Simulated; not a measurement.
# TePb: a line through an energy map, part 2 of 2

How does the energy of TePb (Fm-3m, No. 225; 2 atoms in the cell) vary with amplitude of mode 4 (20 cm⁻¹), at equal normal strain along x, y and z = −2.50 %?

DFT PBE, scalar-relativistic, plane waves, PAW. Earlier steps stand in the parts before.

## 6. Grid point (−0.088 Å, −2.50 %)

Input file input.yaml:

```yaml
crystal:
  lattice:
    - [0.0, 3.2026360893, 3.2026360893]
    - [3.2026360893, 0.0, 3.2026360893]
    - [3.2026360893, 3.2026360893, 0.0]
  atoms:
    - { symbol: Te, position: [0.5133952153, 0.4866047847, 0.4866047847] }
    - { symbol: Pb, position: [-0.008249177, 0.008249177, 0.008249177] }
basis:
  ecutwfc: 420
kpoints:
  mp_grid: { grid: [8, 8, 8] }
hamiltonian:
  xc: pbe
scf:
  occupations: { method: gaussian, width: 0.05 }
output:
  forces: true
  stress: true
  eigenvalues: true
```

The run is started by

```sh
$ dft run input.yaml --threads 1 --pin off --max-ram 2048MiB --backend cpu --events-out ev --progress --plain --runs-dir out
```

The program printed, shortened:

```text
[...]
SCF converged after 6 iterations
Free energy (F): -18887.123514 eV
[...]
E sigma→0 (E₀):  -18887.123514 eV
Fermi energy:    9.485611 eV
[...]
--- Forces (eV/Å), atoms counted from 1 ---
  atom   1  Te     0.16811351    -0.00000000    -0.00000000
  atom   2  Pb    -0.16806189     0.00000000     0.00000000
[...]
--- Stress (GPa, compression-positive) ---
        4.282490       0.000000       0.000000
        0.000000       3.448999       0.000000
        0.000000       0.000000       3.448999
  P = ⅓ Tr σ = 3.7268 GPa (37.268 kbar)
--- Band table (eV; the first three rows and the last of 59) ---
  k-point 0: bands = ["-27.1473", "-27.1425", "-27.1397", "-27.1397", "-27.1366", "-7.6330", "-7.6322", "-7.6222", "-7.6199", "-7.6199", "-3.1358", "3.6268", "7.6435", "7.6906", "7.6906", "13.1257", "13.1257", "13.2731", "14.8882"]
[...]
```

Wall time 8.8 s (1 thread of Intel Xeon Platinum 8488C (Sapphire Rapids), shared host); peak memory 0.39 GiB.

Energy on the map's scale: 63 meV.

## 7. Point (−0.044 Å, −2.50 %)

Changes to input.yaml since step 6:

```diff
@@ -6,4 +6,4 @@
   atoms:
-    - { symbol: Te, position: [0.5133952153, 0.4866047847, 0.4866047847] }
-    - { symbol: Pb, position: [-0.008249177, 0.008249177, 0.008249177] }
+    - { symbol: Te, position: [0.5066976077, 0.4933023923, 0.4933023923] }
+    - { symbol: Pb, position: [-0.0041245885, 0.0041245885, 0.0041245885] }
 basis:
```

The run is started by

```sh
$ dft run input.yaml --threads 1 --pin off --max-ram 2048MiB --backend cpu --events-out ev --progress --plain --runs-dir out
```

The program printed, shortened:

```text
[...]
SCF converged after 6 iterations
Free energy (F): -18887.131387 eV
[...]
E sigma→0 (E₀):  -18887.131387 eV
Fermi energy:    9.480425 eV
[...]
--- Forces (eV/Å), atoms counted from 1 ---
  atom   1  Te     0.06717306    -0.00000000     0.00000000
  atom   2  Pb    -0.06712415     0.00000000     0.00000000
[...]
--- Stress (GPa, compression-positive) ---
        3.677051       0.000000       0.000000
        0.000000       3.470758      -0.000000
        0.000000      -0.000000       3.470758
  P = ⅓ Tr σ = 3.5395 GPa (35.395 kbar)
--- Band table (eV; the first three rows and the last of 59) ---
  k-point 0: bands = ["-27.1355", "-27.1343", "-27.1291", "-27.1291", "-27.1283", "-7.6415", "-7.6414", "-7.6312", "-7.6305", "-7.6305", "-3.1206", "3.6145", "7.6685", "7.6804", "7.6804", "13.2078", "13.2078", "13.2458", "14.8873"]
[...]
```

It took 13 s on 1 thread of Intel Xeon Platinum 8488C (Sapphire Rapids), shared host; peak memory 0.4 GiB.

Energy on the map's scale: 55 meV.

## 8. Changing settings: occupations.method tetrahedron_uncorrected, eigensolver.kind davidson, scf.algorithm density_mixing, width left out

Changes to input.yaml since step 7:

```diff
@@ -15,6 +15,8 @@
 scf:
-  occupations: { method: gaussian, width: 0.05 }
+  occupations: { method: tetrahedron_uncorrected }
+  eigensolver: { kind: davidson }
+  algorithm: density_mixing
 output:
   forces: true
+  eigenvalues: true
   stress: true
-  eigenvalues: true
```

The run is started by

```sh
$ dft run input.yaml --threads 1 --pin off --max-ram 2048MiB --backend cpu --events-out ev --progress --plain --runs-dir out
```

The program printed, shortened:

```text
Warning: RAYON_NUM_THREADS=1 ignored (pool sized by the plan → 1); use --threads N
[...]
[... 4 set-up lines as earlier in the session ...]
[...]
davidson cushion auto → on  (no smearing: the cushion is to keep the highest requested band from converging to the state above it; pin scf.eigensolver.cushion to override)
Crystal: 2 atoms, lattice volume = 65.698 Å³
Basis set: ecut = 420 eV, 1243 PW (Γ), exchange–correlation on 64×64×64 points (8 copies of the dense FFT grid, shifted against one another)
Bands: 19, of which v1, the nominal top of the filled ones, is band 15 counted from 1 (14 counted from 0)
[... 2 set-up lines as earlier in the session ...]
[...]
SCF iter   6: F=-18887.131387 eV  HF=-18887.131387 eV  |F-HF|=1.15e-9  |Δ(HF+E_count)|=   1.44e-8  Δρ=1.42e-6  dr2=8.23e-10  ethr=2.06e-11  ⟨swp⟩=3.8  Hψ=3374  notcnv=0  defer=4
[...]
SCF converged after 6 iterations
Free energy (F): -18887.131387 eV
[...]
E sigma→0 (E₀):  -18887.131387 eV
Fermi energy:    9.129900 eV
[...]
--- Forces (eV/Å), atoms counted from 1 ---
  atom   1  Te     0.06718132    -0.00000000     0.00000000
  atom   2  Pb    -0.06717386     0.00000000     0.00000000
[...]
--- Stress (GPa, compression-positive) ---
        3.677231       0.000000       0.000000
        0.000000       3.470909       0.000000
        0.000000       0.000000       3.470909
  P = ⅓ Tr σ = 3.5397 GPa (35.397 kbar)
--- Band table (eV; the first three rows and the last of 59) ---
  k-point 0: bands = ["-27.1351", "-27.1339", "-27.1287", "-27.1287", "-27.1279", "-7.6411", "-7.6410", "-7.6307", "-7.6301", "-7.6301", "-3.1205", "3.6147", "7.6686", "7.6805", "7.6805", "13.2079", "13.2079", "13.2459", "14.8873"]
[...]
```

Run time: 6.4 s. Hardware: 1 thread of Intel Xeon Platinum 8488C (Sapphire Rapids), shared host; peak memory 0.37 GiB.

| run | ending | energy change | pressure (GPa) | gap (eV) | force (eV/Å) | cycles | time |
| --- | --- | --- | --- | --- | --- | --- | --- |
| step 7 | converged | 0 | 3.5 | 0.70 | 0.07 | 6 | 13 s |
| variant | converged | 0.0 meV/atom (σ→0) | 3.5 | 0.70 | 0.07 | 6 | 6.4 s |

Changing the smearing and solver hardly moves the energy: 0.0 meV/atom. Cost: 6.4 s against 13 s.

## 9. Grid point (0.000 Å, −2.50 %)

Changes to input.yaml since step 7:

```diff
@@ -6,4 +6,4 @@
   atoms:
-    - { symbol: Te, position: [0.5066976077, 0.4933023923, 0.4933023923] }
-    - { symbol: Pb, position: [-0.0041245885, 0.0041245885, 0.0041245885] }
+    - { symbol: Te, position: [0.5, 0.5, 0.5] }
+    - { symbol: Pb, position: [0.0, 0.0, 0.0] }
 basis:
```

The run is started by

```sh
$ dft run input.yaml --threads 1 --pin off --max-ram 2048MiB --backend cpu --events-out ev --progress --plain --runs-dir out
```

The program printed, shortened:

```text
[...]
SCF converged after 7 iterations
Free energy (F): -18887.133613 eV
[...]
E sigma→0 (E₀):  -18887.133613 eV
Fermi energy:    9.478493 eV
[...]
--- Forces (eV/Å), atoms counted from 1 ---
  atom   1  Te     0.00000000    -0.00000000     0.00000000
  atom   2  Pb    -0.00000000     0.00000000    -0.00000000
[...]
--- Stress (GPa, compression-positive) ---
        3.478567       0.000000       0.000000
       -0.000000       3.478567      -0.000000
        0.000000      -0.000000       3.478567
  P = ⅓ Tr σ = 3.4786 GPa (34.786 kbar)
--- Band table (eV; the first three rows and the last of 29) ---
  k-point 0: bands = ["-27.1311", "-27.1311", "-27.1250", "-27.1250", "-27.1250", "-7.6444", "-7.6444", "-7.6341", "-7.6341", "-7.6341", "-3.1155", "3.6105", "7.6771", "7.6771", "7.6771", "13.2368", "13.2368", "13.2368", "14.8870"]
[...]
```

It took 2 s on 1 thread of Intel Xeon Platinum 8488C (Sapphire Rapids), shared host; peak memory 0.36 GiB.

On the map this point reads 52 meV.

## 10. Changed: starting moments, xc_grid 4, spin_polarized true

Input file input.yaml:

```yaml
crystal:
  lattice:
    - [0.0, 3.2026360893, 3.2026360893]
    - [3.2026360893, 0.0, 3.2026360893]
    - [3.2026360893, 3.2026360893, 0.0]
  atoms:
    - { symbol: Te, position: [0.5, 0.5, 0.5], spin: 0.2 }
    - { symbol: Pb, position: [0.0, 0.0, 0.0], spin: 0.2 }
basis:
  ecutwfc: 420
  xc_grid: 4
kpoints:
  mp_grid: { grid: [8, 8, 8] }
hamiltonian:
  xc: pbe
scf:
  occupations: { method: gaussian, width: 0.05 }
output:
  forces: true
  eigenvalues: true
  stress: true
magnetization:
  spin_polarized: true
```

The run is started by

```sh
$ dft run input.yaml --threads 1 --pin off --max-ram 2048MiB --backend cpu --events-out ev --progress --plain --runs-dir out
```

The program printed, shortened:

```text
Warning: RAYON_NUM_THREADS=1 ignored (pool sized by the plan → 1); use --threads N
[...]
[... 4 set-up lines as earlier in the session ...]
[...]
Crystal: 2 atoms, lattice volume = 65.698 Å³
Basis set: ecut = 420 eV, 1243 PW (Γ), exchange–correlation on 128×128×128 points (64 copies of the dense FFT grid, shifted against one another)
Bands: 20, of which v1, the nominal top of the filled ones, is band 15 counted from 1 (14 counted from 0)
Symmetry: 48 space group operations
Space group: Fm-3m (ITA 225), of the structure as read, at distance tolerance 4.0e-5 Å
Magnetic group: BNS 225.116 (UNI 1618), of the structure as read, at distance tolerance 4.0e-5 Å
k-points: 29 of 512
[...]
Starting moments: Σ|m| = 0.4 μB on 2 of 2 sites
[...]
WARN: the starting moments were not kept: the SCF closed with an absolute magnetisation of 1.8e-6 μB, where they sum to 0.4 μB in size (2 sites). That is at most 0.1 of that sum. Measured as dr2_m measures the in/out step, that magnetisation stands 2.0e-13 eV from none, at or under the [...]
SCF converged after 13 iterations
Magnetization: 0.0000 μB (15.0000 up, 15.0000 down)
Absolute magnetization: 0.0000 μB (∫|ρ↑−ρ↓|, with the PAW one-centre terms)
Spin contamination: 0.0000 ħ² per cell (⟨S²⟩ above its minimum at these occupations)
Per-site moments (μB) at R_I (Å): [(7.778862615551409e-7, 1.32108738683625), (-3.1561174402290587e-7, 1.32108738683625)]
Free energy (F): -18887.133613 eV
[...]
E sigma→0 (E₀):  -18887.133613 eV
Fermi energy:    9.478519 eV
[...]
--- Forces (eV/Å), atoms counted from 1 ---
  atom   1  Te     0.00000000     0.00000000     0.00000000
  atom   2  Pb    -0.00000000     0.00000000     0.00000000
[...]
--- Stress (GPa, compression-positive) ---
        3.478640       0.000000       0.000000
        0.000000       3.478640      -0.000000
        0.000000       0.000000       3.478640
  P = ⅓ Tr σ = 3.4786 GPa (34.786 kbar)
--- Band table (eV; the first three rows and the last of 58) ---
  k-point 0 ↑: bands = ["-27.1309", "-27.1309", "-27.1249", "-27.1249", "-27.1249", "-7.6442", "-7.6442", "-7.6339", "-7.6339", "-7.6339", "-3.1155", "3.6105", "7.6771", "7.6771", "7.6771", "13.2368", "13.2368", "13.2368", "14.8870", "14.8870"]
[...]
```

Run time: 5.1 s. Hardware: 1 thread of Intel Xeon Platinum 8488C (Sapphire Rapids), shared host; peak memory 0.47 GiB.

| run | ending | energy change | pressure (GPa) | gap (eV) | force (eV/Å) | cycles | time |
| --- | --- | --- | --- | --- | --- | --- | --- |
| step 9 | converged | 0 | 3.5 | 0.67 | 0.00 | 7 | 2 s |
| variant | converged | 0.0 meV/atom | 3.5 | 0.67 | 0.00 | 13 | 5.1 s |

With the changed spin polarisation and numerical grids the energy stays within 0.5 meV/atom: no moment survives, so both runs end on the same non-magnetic state.

## 11. What came out

This closing draws on all 2 parts.

| amplitude of mode 4 (20 cm⁻¹), largest displacement in the unstrained cell (Å) | step | energy (meV) | slope (meV per Å) | pressure (GPa) | band gap on the k-mesh (eV) | largest force on an atom (eV/Å) |
| --- | --- | --- | --- | --- | --- | --- |
| −0.220 | 3 | 161 | −1437 | 5.17 | 1.11 | 0.91 |
| −0.176 | 4 | 110 | −902 | 4.53 | 1.03 | 0.57 |
| −0.132 | 5 | 79 | −520 | 4.05 | 0.90 | 0.33 |
| −0.088 | 6 | 63 | −265 | 3.73 | 0.78 | 0.17 |
| −0.044 | 7 | 55 | −106 | 3.54 | 0.70 | 0.07 |
| 0.000 | 9 | 52 | 0 | 3.48 | 0.67 | 0.00 |
| 0.044 | – | 55 | 106 | 3.54 | 0.70 | 0.07 |
| 0.088 | – | 63 | 265 | 3.73 | 0.78 | 0.17 |
| 0.132 | – | 79 | 520 | 4.05 | 0.90 | 0.33 |
| 0.176 | – | 110 | 902 | 4.53 | 1.03 | 0.57 |
| 0.220 | – | 161 | 1437 | 5.17 | 1.11 | 0.91 |

Energies count from the relaxed high-symmetry cell. Rows without a step come from runs not printed here or follow by symmetry. Slopes come from the forces (and the stress, where the cell changes), not from differences of energies.

| run | outcome |
| --- | --- |
| step 8, run with occupations.method tetrahedron_uncorrected, eigensolver.kind davidson, scf.algorithm density_mixing, width left out (against step 7) | 0.0 meV/atom |
| step 10, run with starting moments, xc_grid 4, spin_polarized true (against step 9) | 0.0 meV/atom |

What this shows: The lowest point of the line is at 0.000 Å, 52 meV from the zero. Energies and slopes round the minimum, fitted together, put the minimum at 0.0000 Å, with a curvature of about 2200 meV per Å². The highest point computed, at −0.220 Å, lies 109 meV above the lowest. This is one cut through a surface in two coordinates; the map's lowest point lies off it. Spin-orbit coupling is left out, which matters for the bands of Pb, Te.

These are semilocal Kohn-Sham gaps, which aren't the measured quantity. Such gaps usually fall short of the measured ones; spin-orbit coupling, left out here, narrows gaps with Pb, Te, so the two errors partly cancel.
